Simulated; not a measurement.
# P2W (021): surface energy and levels, part 2 of 2

Aim: for P2W, compute energy, relaxation and work function or band edges of the (021) face.

DFT PBE, scalar-relativistic, plane waves, PAW. The steps go on from the part before.

## 4. All atoms of the slab relaxed

Input file input.yaml:

```yaml
crystal:
  lattice:
    - [3.1867339663, 0.0, 0.0]
    - [-1.5933669832, 7.5156468371, 0.0]
    - [0.0, 0.0, 29.1078633665]
  atoms:
    - { symbol: P, position: [0.7864814382, 0.5729628764, 0.2576623336] }
    - { symbol: W, position: [0.1698145856, 0.3396291712, 0.2843953318] }
    - { symbol: W, position: [0.3844966591, 0.7689933182, 0.3006771531] }
    - { symbol: P, position: [0.0114454413, 0.0228908827, 0.3113376653] }
    - { symbol: P, position: [0.6759832744, 0.3519665488, 0.3507363466] }
    - { symbol: P, position: [0.8198787449, 0.6397574898, 0.3575177525] }
    - { symbol: P, position: [0.0082357151, 0.0164714301, 0.3859356382] }
    - { symbol: W, position: [0.3915688625, 0.783137725, 0.4126686364] }
    - { symbol: W, position: [0.606250936, 0.2125018719, 0.4289504578] }
    - { symbol: P, position: [0.2331997182, 0.4663994364, 0.4396109699] }
    - { symbol: P, position: [0.8977375513, 0.7954751026, 0.4790096512] }
    - { symbol: P, position: [0.0416330218, 0.0832660436, 0.4857910572] }
    - { symbol: P, position: [0.229989992, 0.4599799839, 0.5142089428] }
    - { symbol: W, position: [0.6133231394, 0.2266462788, 0.5409419411] }
    - { symbol: W, position: [0.8280052129, 0.6560104257, 0.5572237624] }
    - { symbol: P, position: [0.4549539951, 0.9099079902, 0.5678842745] }
    - { symbol: P, position: [0.1194918282, 0.2389836564, 0.6072829558] }
    - { symbol: P, position: [0.2633872987, 0.5267745974, 0.6140643618] }
    - { symbol: P, position: [0.4517442688, 0.9034885377, 0.6424822475] }
    - { symbol: W, position: [0.8350774163, 0.6701548325, 0.6692152457] }
    - { symbol: W, position: [0.0497594897, 0.0995189795, 0.685497067] }
    - { symbol: P, position: [0.676708272, 0.353416544, 0.6961575792] }
    - { symbol: P, position: [0.3412461051, 0.6824922102, 0.7355562605] }
    - { symbol: P, position: [0.4851415756, 0.9702831511, 0.7423376664] }
basis:
  ecutwfc: 420
kpoints:
  mp_grid: { grid: [11, 5, 1] }
hamiltonian:
  xc: pbe
scf:
  occupations: { method: gaussian, width: 0.1 }
output:
  forces: true
  eigenvalues: true
  write_density: true
  write_potential: true
  elf: true
  volumetric_format: npy
relax:
  adjacent_minimum: "off"
  f_tol: 0.02
  max_steps: 60
efield:
  axis: 3
  dipole_correction: true
```

The run is started by

```bash
> dft run input.yaml --threads 2 --pin off --max-ram 5120MiB --backend cpu --events-out ev --progress --plain --runs-dir out
```

Output:

```text
Warning: crystal.symmetry: narrowed to the stabiliser of the k-point mesh — unitary ops 2 → 1; excluded 1 operation that carries a point of the 11×5×1 mesh (shift [0, 0, 0]) off the mesh (the run samples exactly the mesh kpoints.mp_grid names, as under crystal.symmetry.detect: false, and its converged state has the mesh's symmetry, not the crystal's; ε∞, the Born charges and the force constants of a linear response (`dielectric:` by the response, `phonons.method: dfpt`) are averaged over those of the crystal's operations that the state keeps within a tolerance, where `mesh_tensors`, `unaveraged_element` or `gamma_mean_max_change_ev_ang2` stands beside them; a row that `dielectric.field_direction` solves alone is averaged likewise, with nothing beside; a Γ-centred mesh of equal divisions is mapped onto itself by every operation and keeps the whole group, as does a half-shifted one under kpoints.further_shifts: images)
Warning: RAYON_NUM_THREADS=2 ignored (pool sized by the plan → 2); use --threads N
Engine: dft, x86_64-unknown-linux-gnu
Pseudopotentials: kind: paw
Pseudopotential: P, paw, valence charge 5, recommended cutoff 420 eV (normal), P.paw
Pseudopotential: W, paw, valence charge 14, recommended cutoff 420 eV (normal), W.paw
Functional definition: PBE
  parameter kappa = 0.804
  parameter beta = 0.06672455060314922
  exchange = pbe_x(kappa = kappa, mu = beta*pi^2/3)
  correlation = pbe_c(beta = beta)
Crystal: 24 atoms, lattice volume = 697.144 Å³
Basis set: ecut = 420 eV, 13649 PW (Γ), exchange–correlation on 48×108×400 points (8 copies of the dense FFT grid, shifted against one another)
Bands: 120, of which v1, the nominal top of the filled ones, is band 96 counted from 1 (95 counted from 0)
Symmetry: 1 space group operations
k-points: 28 of 55 (time reversal used)
Non-local potential: P, projectors of the file, l = 0: 2, l = 1: 2, l = 2: 2
Non-local potential: W, projectors of the file, l = 0: 3, l = 1: 2, l = 2: 2, l = 3: 1
PAW form: soft (Blöchl's): semilocal exchange-correlation on the pseudo side does not see the compensation charge
PAW one-centre angular grid: P, 110 points (default); XC on 64 Gauss nodes
PAW one-centre angular grid: W, 590 points (default); XC on 64 Gauss nodes
Initial density: superposition of atomic densities (neutral atoms: chi_scale 0, normalization atom), corrected by the library's trained network
Initial wavefunctions: pseudopotential atomic-orbital guess
Functional: x = pbe(κ = 0.804, μ = 0.2195149727645171), c = pbe(β = 0.06672455060314922)
SCF iter   1: F=—  HF=-95173.641340 eV  |F-HF|=—  |Δ(HF+E_count)|=         —  Δρ=5.58e-3  dr2=1.71e0  ethr=1.77e-3  p=-0.045 e·Å  D=-1.16e-2 V/Å  ΔV_dip=0.34 eV  dr2_dipole=1.25e0  V_vac-E_F(+/−)=5.42/5.08 eV  ⟨swp⟩=9.1  Hψ=18785  notcnv=0  defer=4
efield: sawtooth ramp at fractional position 0.9500 (placed from the atoms, in the widest stretch of the axis that holds none; the zero of the levels goes with the place), width 0.1000; the density the first Hamiltonian is built on has a dipole p = -0.045 e·Å; the dipole correction subtracts the counter field D = -1.16e-2 V/Å, which shifts the + side's vacuum level by +0.34 eV against the − side's; the planar-averaged density in the ramp window peaks in size at 2.3e-5 e/Å³
preconditioner: auto → LDOS  [metal: Δε(μ)=0.012 eV  Ē_g=7.424 eV  σ=0.100 eV  W_gap=0.07  n_scr=120 (ndim 8)  ℏωp=15.9 eV  f_vac=0.429  D(μ)=11.43/eV (n_scr^D=46)  β→1.0]
SCF iter   2: F=—  HF=-95173.608225 eV  |F-HF|=—  |Δ(HF+E_count)|=   3.31e-2  Δρ=2.10e-3  dr2=1.24e-1  ethr=8.91e-4  p=-0.094 e·Å  D=-2.45e-2 V/Å  ΔV_dip=0.71 eV  dr2_dipole=5.32e-2  V_vac-E_F(+/−)=5.49/4.77 eV  ⟨swp⟩=1.9  Hψ=4001  notcnv=0  defer=351
SCF iter   3: F=—  HF=-95173.602105 eV  |F-HF|=—  |Δ(HF+E_count)|=   6.12e-3  Δρ=6.64e-4  dr2=1.35e-2  ethr=6.47e-5  p=-0.091 e·Å  D=-2.37e-2 V/Å  ΔV_dip=0.69 eV  dr2_dipole=2.11e-3  V_vac-E_F(+/−)=5.45/4.76 eV  ⟨swp⟩=2.0  Hψ=4317  notcnv=0  defer=351
SCF iter   4: F=—  HF=-95173.601268 eV  |F-HF|=—  |Δ(HF+E_count)|=   8.37e-4  Δρ=3.50e-4  dr2=3.85e-3  ethr=7.05e-6  p=-0.093 e·Å  D=-2.42e-2 V/Å  ΔV_dip=0.71 eV  dr2_dipole=5.31e-4  V_vac-E_F(+/−)=5.44/4.74 eV  ⟨swp⟩=2.7  Hψ=5444  notcnv=0  defer=351
SCF iter   5: F=—  HF=-95173.600862 eV  |F-HF|=—  |Δ(HF+E_count)|=   4.07e-4  Δρ=1.55e-4  dr2=7.67e-4  ethr=2.00e-6  p=-0.095 e·Å  D=-2.45e-2 V/Å  ΔV_dip=0.71 eV  dr2_dipole=1.50e-4  V_vac-E_F(+/−)=5.44/4.72 eV  ⟨swp⟩=2.1  Hψ=4861  notcnv=0  defer=72
SCF iter   6: F=—  HF=-95173.600809 eV  |F-HF|=—  |Δ(HF+E_count)|=   5.29e-5  Δρ=6.19e-5  dr2=1.39e-4  ethr=3.99e-7  p=-0.095 e·Å  D=-2.47e-2 V/Å  ΔV_dip=0.72 eV  dr2_dipole=2.86e-5  V_vac-E_F(+/−)=5.43/4.71 eV  ⟨swp⟩=2.1  Hψ=4373  notcnv=0  defer=61
SCF iter   7: F=—  HF=-95173.600800 eV  |F-HF|=—  |Δ(HF+E_count)|=   8.31e-6  Δρ=2.49e-5  dr2=1.59e-5  ethr=7.24e-8  p=-0.096 e·Å  D=-2.48e-2 V/Å  ΔV_dip=0.72 eV  dr2_dipole=2.65e-6  V_vac-E_F(+/−)=5.43/4.71 eV  ⟨swp⟩=2.0  Hψ=4315  notcnv=0  defer=55
iter 8 did not close the SCF: its close was put off until two iterations running show no level that it waits for move by more than its bar (scf_convergence_deferred on its scf_iter line)
SCF iter   8: F=-95173.600799 eV  HF=-95173.600800 eV  |F-HF|=1.50e-6  |Δ(HF+E_count)|=   2.36e-7  Δρ=1.06e-5  dr2=2.35e-6  ethr=5.21e-9  p=-0.096 e·Å  D=-2.48e-2 V/Å  ΔV_dip=0.72 eV  dr2_dipole=5.29e-8  V_vac-E_F(+/−)=5.43/4.71 eV  ⟨swp⟩=24.8  Hψ=38143  notcnv=0
SCF iter   9: F=-95173.600800 eV  HF=-95173.600800 eV  |F-HF|=1.40e-7  |Δ(HF+E_count)|=   6.26e-8  Δρ=4.14e-6  dr2=3.67e-7  ethr=1.23e-9  p=-0.096 e·Å  D=-2.48e-2 V/Å  ΔV_dip=0.72 eV  dr2_dipole=1.59e-10  V_vac-E_F(+/−)=5.43/4.71 eV  ⟨swp⟩=11.3  Hψ=29542  notcnv=0
SCF 1 converged in 9 iterations: F = -95173.600800 eV  dr2 = 3.67e-7
relax step   1: F+E_penalty+E_count = -95173.60079999 eV  Δ(F+E_penalty+E_count) = +0.000e0 eV  max|allowed force component| = 1.448e0 eV/Å  Δτ_max = 0.0000 Å  (9 SCF iters, dr2 threshold 1.00e-5 eV, accepted)
[... 13 lines left out ...]
relax step   2: F+E_penalty+E_count = -95173.96594416 eV  Δ(F+E_penalty+E_count) = -3.651e-1 eV  max|allowed force component| = 7.162e-1 eV/Å  Δτ_max = 0.1975 Å  (7 SCF iters, dr2 threshold 1.00e-4 eV, accepted)
[... 20 lines left out ...]
relax step   4: F+E_penalty+E_count = -95174.02892985 eV  Δ(F+E_penalty+E_count) = +2.769e-3 eV  max|allowed force component| = 3.127e-1 eV/Å  Δτ_max = 0.0314 Å  (7 SCF iters, dr2 threshold 2.50e-6 eV, rejected (line search))
[... 21 lines left out ...]
relax step   6: F+E_penalty+E_count = -95174.03998680 eV  Δ(F+E_penalty+E_count) = -9.359e-4 eV  max|allowed force component| = 1.422e-2 eV/Å  Δτ_max = 0.0148 Å  (7 SCF iters, accepted)
WARN: The input density's exchange-correlation potential varies sharply where the density is thin. Do not read a vacuum level from v_tot or v_xc, or from such a field of the output density. On a cell that repeats whose density bears no net charge and no dipole along the vacuum's axis use v_es (v_loc + v_h of the components); under efield.dipole_correction with no amplitude use v_es + v_field, which holds any external_charges[].barrier, or the levels of the report's work_function block, which leave it out; under a non-zero efield.amplitude the vacuum is tilted and has no level; on a cell that repeats and bears such a dipole with no correction it is tilted too, and efield.dipole_correction with no amplitude gives each side of its ramp a level where efield: is served; in a cell that repeats whose density bears a net charge (total_charge, or a fill off its count) it is curved and has none; of a slab under crystal.periodic whose density bears no net charge use v_es, which has a level on each side, short of where the two are joined; of another it falls or rises all the way out and has none; of a slab beside external_charges read slab_vacuum_level instead, which it has where they leave it neutral. The grid or the basis barely resolves most such structure, and the values can differ between equally converged runs; as a rule a tighter scf.convergence.dr2_threshold does not remove it. Where the density itself ripples (under the LDA too) a higher basis.ecutwfc lessens it. The files hold the spikes' plane waves up to the density's cutoff. Files: v_tot and the like, and their columns of v_z.tsv (output.write_potential); v_xc and the like, and their columns of v_comp_z.tsv (output.write_potential_components); where files of the output density stand in their place, no point of their own thin density is over the threshold below, and this is of outcome.potential() and, of a run that writes arrays (npy), the arrays of these names. Measured: with its Gaussian average of σ = 0.25 Å subtracted twice, the exchange-correlation potential is over 0.1 eV at 5 of the grid points where the equally averaged density (valence and model cores) is under 1e-3 e/Å³, and 0.109 eV at the most among them, at an averaged density of 1.6e-7 e/Å³. See output.write_potential in the manual, Limitations
SCF converged after 7 iterations
Free energy (F): -95174.039987 eV
Harris-Foulkes:  -95174.039987 eV  (|F-HF|=2.36e-8)
Internal energy: -95173.985340 eV  (E = F + TS)
E sigma→0 (E₀):  -95174.012663 eV
Entropy (-TS):   -0.054647 eV (-2.277 meV/atom)
Fermi energy:    5.270170 eV
Dipole field:    D = -0.018896 V/Å  (p = -0.072799 e·Å, saw-weighted, corrected)
Work function:   Φ+ = 5.2904 eV   Φ− = 4.7404 eV
Levels:          The Fermi level and band energies are counted from a zero that moves with the ramp; work functions are not
--- Per-component energies (eV) ---
  E_band       = -2693.223199
  E_kinetic    = 4758.339514
  E_local      = -173185.516137  (includes V_loc(G=0)·N_el)
  E_nonlocal   = 542.294476
  E_hartree    = 84607.203498
  E_xc         = -3130.611055
  E_vxc        = -2898.264773  (∫ρ·V_xc dr)
  E_paw        = -77611.115613  (= ΣΔE_a)
  E_vpaw       = -1124.098650  (= ΣTr[D̂ρ^β])
  E_aug_tail   = -0.000395  (compensation charges beyond the density's cutoff)
  E_efield     = 0.000688  (sawtooth field / dipole correction)
  E_vefield    = -0.363422  (∫n·V_field dr)
  E_ewald      = 68845.419685
  E_smearing   = -0.054647  (= −TS)
  E_closure    = -0.000000  (closes the sum)
  Σ components = -95174.039987   (vs F -95174.039987, Δ=0.00e0)
--- Forces (eV/Å), atoms counted from 1 ---
  atom   1  P      0.00033377     0.00226392    -0.01166246
  atom   2  W     -0.00032506    -0.00137134     0.01377603
  atom   3  W      0.00028747     0.01422465     0.00852576
  atom   4  P     -0.00012755    -0.00401589    -0.00346258
  atom   5  P     -0.00006136     0.00515801    -0.00749017
  atom   6  P     -0.00015129    -0.00188451     0.00244566
  atom   7  P      0.00016424    -0.00791179    -0.00001902
  atom   8  W      0.00020094    -0.00368346     0.00099557
  atom   9  W     -0.00010136    -0.00175874    -0.00770179
  atom  10  P     -0.00006717    -0.00007855     0.00126786
  atom  11  P     -0.00004742     0.00174579     0.00280472
  atom  12  P     -0.00002110     0.00061883    -0.00023723
  atom  13  P      0.00016853    -0.00669538    -0.00221343
  atom  14  W     -0.00021644     0.00769445     0.00297510
  atom  15  W     -0.00023490     0.00525945     0.00164535
  atom  16  P      0.00007355     0.00054423    -0.00099425
  atom  17  P      0.00002808    -0.00148435     0.00292227
  atom  18  P      0.00018275    -0.00607805    -0.00009532
  atom  19  P     -0.00011851     0.00032780    -0.00074951
  atom  20  W      0.00007045    -0.00456965    -0.00244835
  atom  21  W     -0.00039136     0.00306298    -0.00080869
  atom  22  P      0.00016657     0.00162078     0.00248395
  atom  23  P     -0.00002810     0.00057041    -0.00732345
  atom  24  P      0.00021562    -0.00353605     0.00534612
  max |Σ_I F_I| component: 2.36e-5 eV/Å
--- Band table (eV; the first three rows and the last of 28) ---
[... 4 lines left out ...]
--- Relaxed structure (6 steps of the walk, 5 accepted, 0 SCFs on fresh bases) ---
  F+E_penalty+E_count = -95174.03998680 eV   max|allowed force component| = 1.422e-2 eV/Å
  atoms:
    - { symbol: P, position: [0.7901507222036134, 0.5802600410440445, 0.2586022856826913] }
    - { symbol: W, position: [0.1788284293757982, 0.357719914342932, 0.28878152314167493] }
    - { symbol: W, position: [0.3835860214592092, 0.7671309864584591, 0.305988691560354] }
    - { symbol: P, position: [0.014923714933787259, 0.02989620080096558, 0.3061497459642894] }
    - { symbol: P, position: [0.6764473070772087, 0.35296471011356606, 0.35130578564017295] }
    - { symbol: P, position: [0.8186577136402783, 0.6372359831142952, 0.3598467590707553] }
    - { symbol: P, position: [0.009173071623462078, 0.0181825539519576, 0.3827763025481437] }
    - { symbol: W, position: [0.39381818467507634, 0.7875227403797653, 0.41254674953439135] }
    - { symbol: W, position: [0.6055091132093557, 0.21103244074509778, 0.42864327219963855] }
    - { symbol: P, position: [0.2331176064347245, 0.4661401037612356, 0.4399154692080511] }
    - { symbol: P, position: [0.8977203761700756, 0.7954030536535845, 0.4788277109194083] }
    - { symbol: P, position: [0.04120867211376934, 0.08240783320861321, 0.48510892739289346] }
    - { symbol: P, position: [0.2298345034058352, 0.459592782548705, 0.514326674826671] }
    - { symbol: W, position: [0.6131889336623061, 0.22632991339983471, 0.5403894742090415] }
    - { symbol: W, position: [0.8273901351720804, 0.6548416220305688, 0.5575625766804782] }
    - { symbol: P, position: [0.45463987597415295, 0.9092070997624548, 0.5677226740166804] }
    - { symbol: P, position: [0.12061815523882544, 0.24115620282685782, 0.606684744136692] }
    - { symbol: P, position: [0.26357475346761, 0.5271448400455799, 0.6146195455096627] }
    - { symbol: P, position: [0.4522391216768965, 0.9046129911579699, 0.6422337799635807] }
    - { symbol: W, position: [0.8346225531020137, 0.6693351881274928, 0.6708014669609933] }
    - { symbol: W, position: [0.049862294469985795, 0.10004740386887961, 0.6842889454183695] }
    - { symbol: P, position: [0.673271485340371, 0.3465684703592023, 0.6923242775094172] }
    - { symbol: P, position: [0.33252718208886295, 0.6650331255061452, 0.7384235532416047] }
    - { symbol: P, position: [0.4806446155347024, 0.9613428828917944, 0.7392743629643476] }
```

It took 9.4 min on 2 threads of Intel Xeon 6975P-C (Granite Rapids), shared host; peak memory 2.4 GiB.

Relaxation path:

| step | E - E(step 1) (eV/cell) | largest force component (eV/Å) |
| --- | --- | --- |
| 1 | 0.0000 | 1.4482 |
| 2 | -0.3651 | 0.7162 |
| 3 | -0.4309 | 0.1893 |
| 4 | -0.4281 | 0.3127 |
| 5 | -0.4383 | 0.0437 |
| 6 | -0.4392 | 0.0142 |

Step 1 is the start. Step 4 was tried and not accepted.

This gives work function 5.29 eV (top face), 4.74 eV (bottom face); dipole along +c -0.073 e·Å per cell.

Plane-averaged electrostatic potential energy of an electron across the slab, counted from the Fermi level:

(z (Å), V (eV)): (1.75, 4.74), (2.33, 4.74), (2.91, 4.74), (3.20, 4.74), (3.78, 4.74), (4.37, 4.74), (4.95, 4.72), (5.53, 4.66), (5.82, 4.55), (6.40, 3.81), (6.99, 0.28), (7.57, -5.26), (8.15, -10.39), (8.44, -14.00), (9.02, -14.08), (9.61, -6.23), (10.19, -8.87), (10.77, -9.87), (11.06, -8.39), (11.64, -9.62), (12.23, -14.18), (12.81, -12.18), (13.39, -6.50), (13.68, -7.70), (14.26, -9.32), (14.85, -7.52), (15.43, -10.55), (15.72, -12.59), (16.30, -14.48), (16.88, -8.04), (17.46, -7.85), (18.05, -9.28), (18.34, -8.18), (18.92, -8.75), (19.50, -13.93), (20.08, -14.72), (20.67, -6.03), (20.96, -5.25), (21.54, -7.72), (22.12, -0.62), (22.70, 4.19), (23.29, 5.09), (23.58, 5.21), (24.16, 5.28), (24.74, 5.29), (25.32, 5.29), (25.91, 5.29), (26.20, 5.29), (26.78, 5.29), (27.36, 5.29)

Density in a lattice plane of the grid's cell (edges 3.19 and 29.11 Å, at 0.655 of the third edge), which holds P and W.

Values in e/Å³, 12 rows by 6 columns:
```
0.00 0.00 0.00 0.00 0.00 0.00
0.00 0.00 0.00 0.00 0.00 0.00
0.29 0.65 0.42 0.67 0.28 0.12
3.88 0.47 0.25 0.47 4.16 4.69
0.97 0.37 0.31 0.37 1.09 2.10
0.25 0.15 0.12 0.15 0.26 0.34
0.20 0.45 0.74 0.43 0.20 0.16
0.62 0.46 0.43 0.46 0.63 0.69
0.58 0.24 0.13 0.26 0.59 0.65
0.00 0.00 0.00 0.00 0.00 0.00
0.00 0.00 0.00 0.00 0.00 0.00
0.00 0.00 0.00 0.00 0.00 0.00
```
Columns run along the first of these edges and rows up along the second, over one cell in 6 and 12 even steps from the bottom left corner. Atoms in the plane (fractional): P at (0.82, 0.36), W at (0.83, 0.56), W at (0.83, 0.67), P at (0.33, 0.74).

ELF in the same plane.

Values, 12 rows by 6 columns:
```
0.00 0.00 0.00 0.00 0.00 0.00
0.01 0.06 0.10 0.05 0.01 0.00
0.73 0.73 0.30 0.77 0.67 0.20
0.71 0.18 0.33 0.16 0.68 0.20
0.35 0.33 0.46 0.31 0.38 0.56
0.49 0.18 0.11 0.18 0.51 0.68
0.20 0.21 0.26 0.21 0.20 0.23
0.78 0.42 0.24 0.45 0.77 0.76
0.81 0.56 0.20 0.60 0.80 0.69
0.06 0.01 0.00 0.01 0.07 0.13
0.00 0.00 0.00 0.00 0.00 0.00
0.00 0.00 0.00 0.00 0.00 0.00
```
Columns run along the first of these edges and rows up along the second, over one cell in 6 and 12 even steps from the bottom left corner. Atoms in the plane (fractional): P at (0.82, 0.36), W at (0.83, 0.56), W at (0.83, 0.67), P at (0.33, 0.74).

Both are smooth fields of the valence electrons: close to the nuclei they are not physical.

Maxima of ELF outside the ion cores: 0.98 beside P, off the lines to its neighbours, 0.9 Å from P; 0.92 on the P–P line, 1.0 Å from P; 0.91 on the P–W line, 0.9 Å from P.

## 5. What the (021) slab gives

γ = (E_slab − N E_bulk) / (2A); here N = 24 and A = 23.95 Å².

|  | as cut | relaxed |
| --- | --- | --- |
| surface energy, mean of both faces | 1.85 J/m² | 1.70 J/m² |
| work function | 5.43 eV (top face), 4.71 eV (bottom face) | 5.29 eV (top face), 4.74 eV (bottom face) |
| dipole along +c (e·Å/cell) | -0.096 | -0.073 |

How the layers moved (bottom to top):

```
plane  atoms  spacing to the next, as cut (Å)  relaxed (Å)  change (%)  rumpling (Å)
    1      P                            0.778        0.878       +12.9         0.000
    2      W                            0.474        0.501        +5.7         0.000
    3      W                            0.310        0.005       -98.5         0.000
    4      P                            1.246        1.439       +15.5         0.000
    5     P2                            0.926        0.792       -14.5         0.249
    6      P                            0.778        0.867       +11.4         0.000
    7      W                            0.474        0.469        -1.1         0.000
    8      W                            0.310        0.328        +5.7         0.000
    9      P                            1.246        1.224        -1.7         0.000
   10     P2                            0.926        0.942        +1.7         0.183
   11      P                            0.778        0.759        -2.5         0.000
   12      W                            0.474        0.500        +5.5         0.000
   13      W                            0.310        0.296        -4.7         0.000
   14      P                            1.246        1.250        +0.3         0.000
   15     P2                            0.926        0.919        -0.7         0.231
   16      P                            0.778        0.832        +6.9         0.000
   17      W                            0.474        0.393       -17.2         0.000
   18      W                            0.310        0.234       -24.6         0.000
   19      P                            1.246        1.354        +8.7         0.000
   20     P2                                                                   0.025
```

## 6. Summary of results

This closing draws on all 2 parts.

| quantity | value |
| --- | --- |
| surface energy, (021), cut with P on top | 1.70 J/m² |
| work function, (021), cut with P on top | 5.29 eV (top face), 4.74 eV (bottom face) |

What this shows: The outermost spacing of (021) expands by 8.7 %, and relaxation gains 0.148 J/m² a face. Another spacing, gap 3 from the bottom, changes more, by -98.5 %. The runs treat W without spin-orbit coupling.
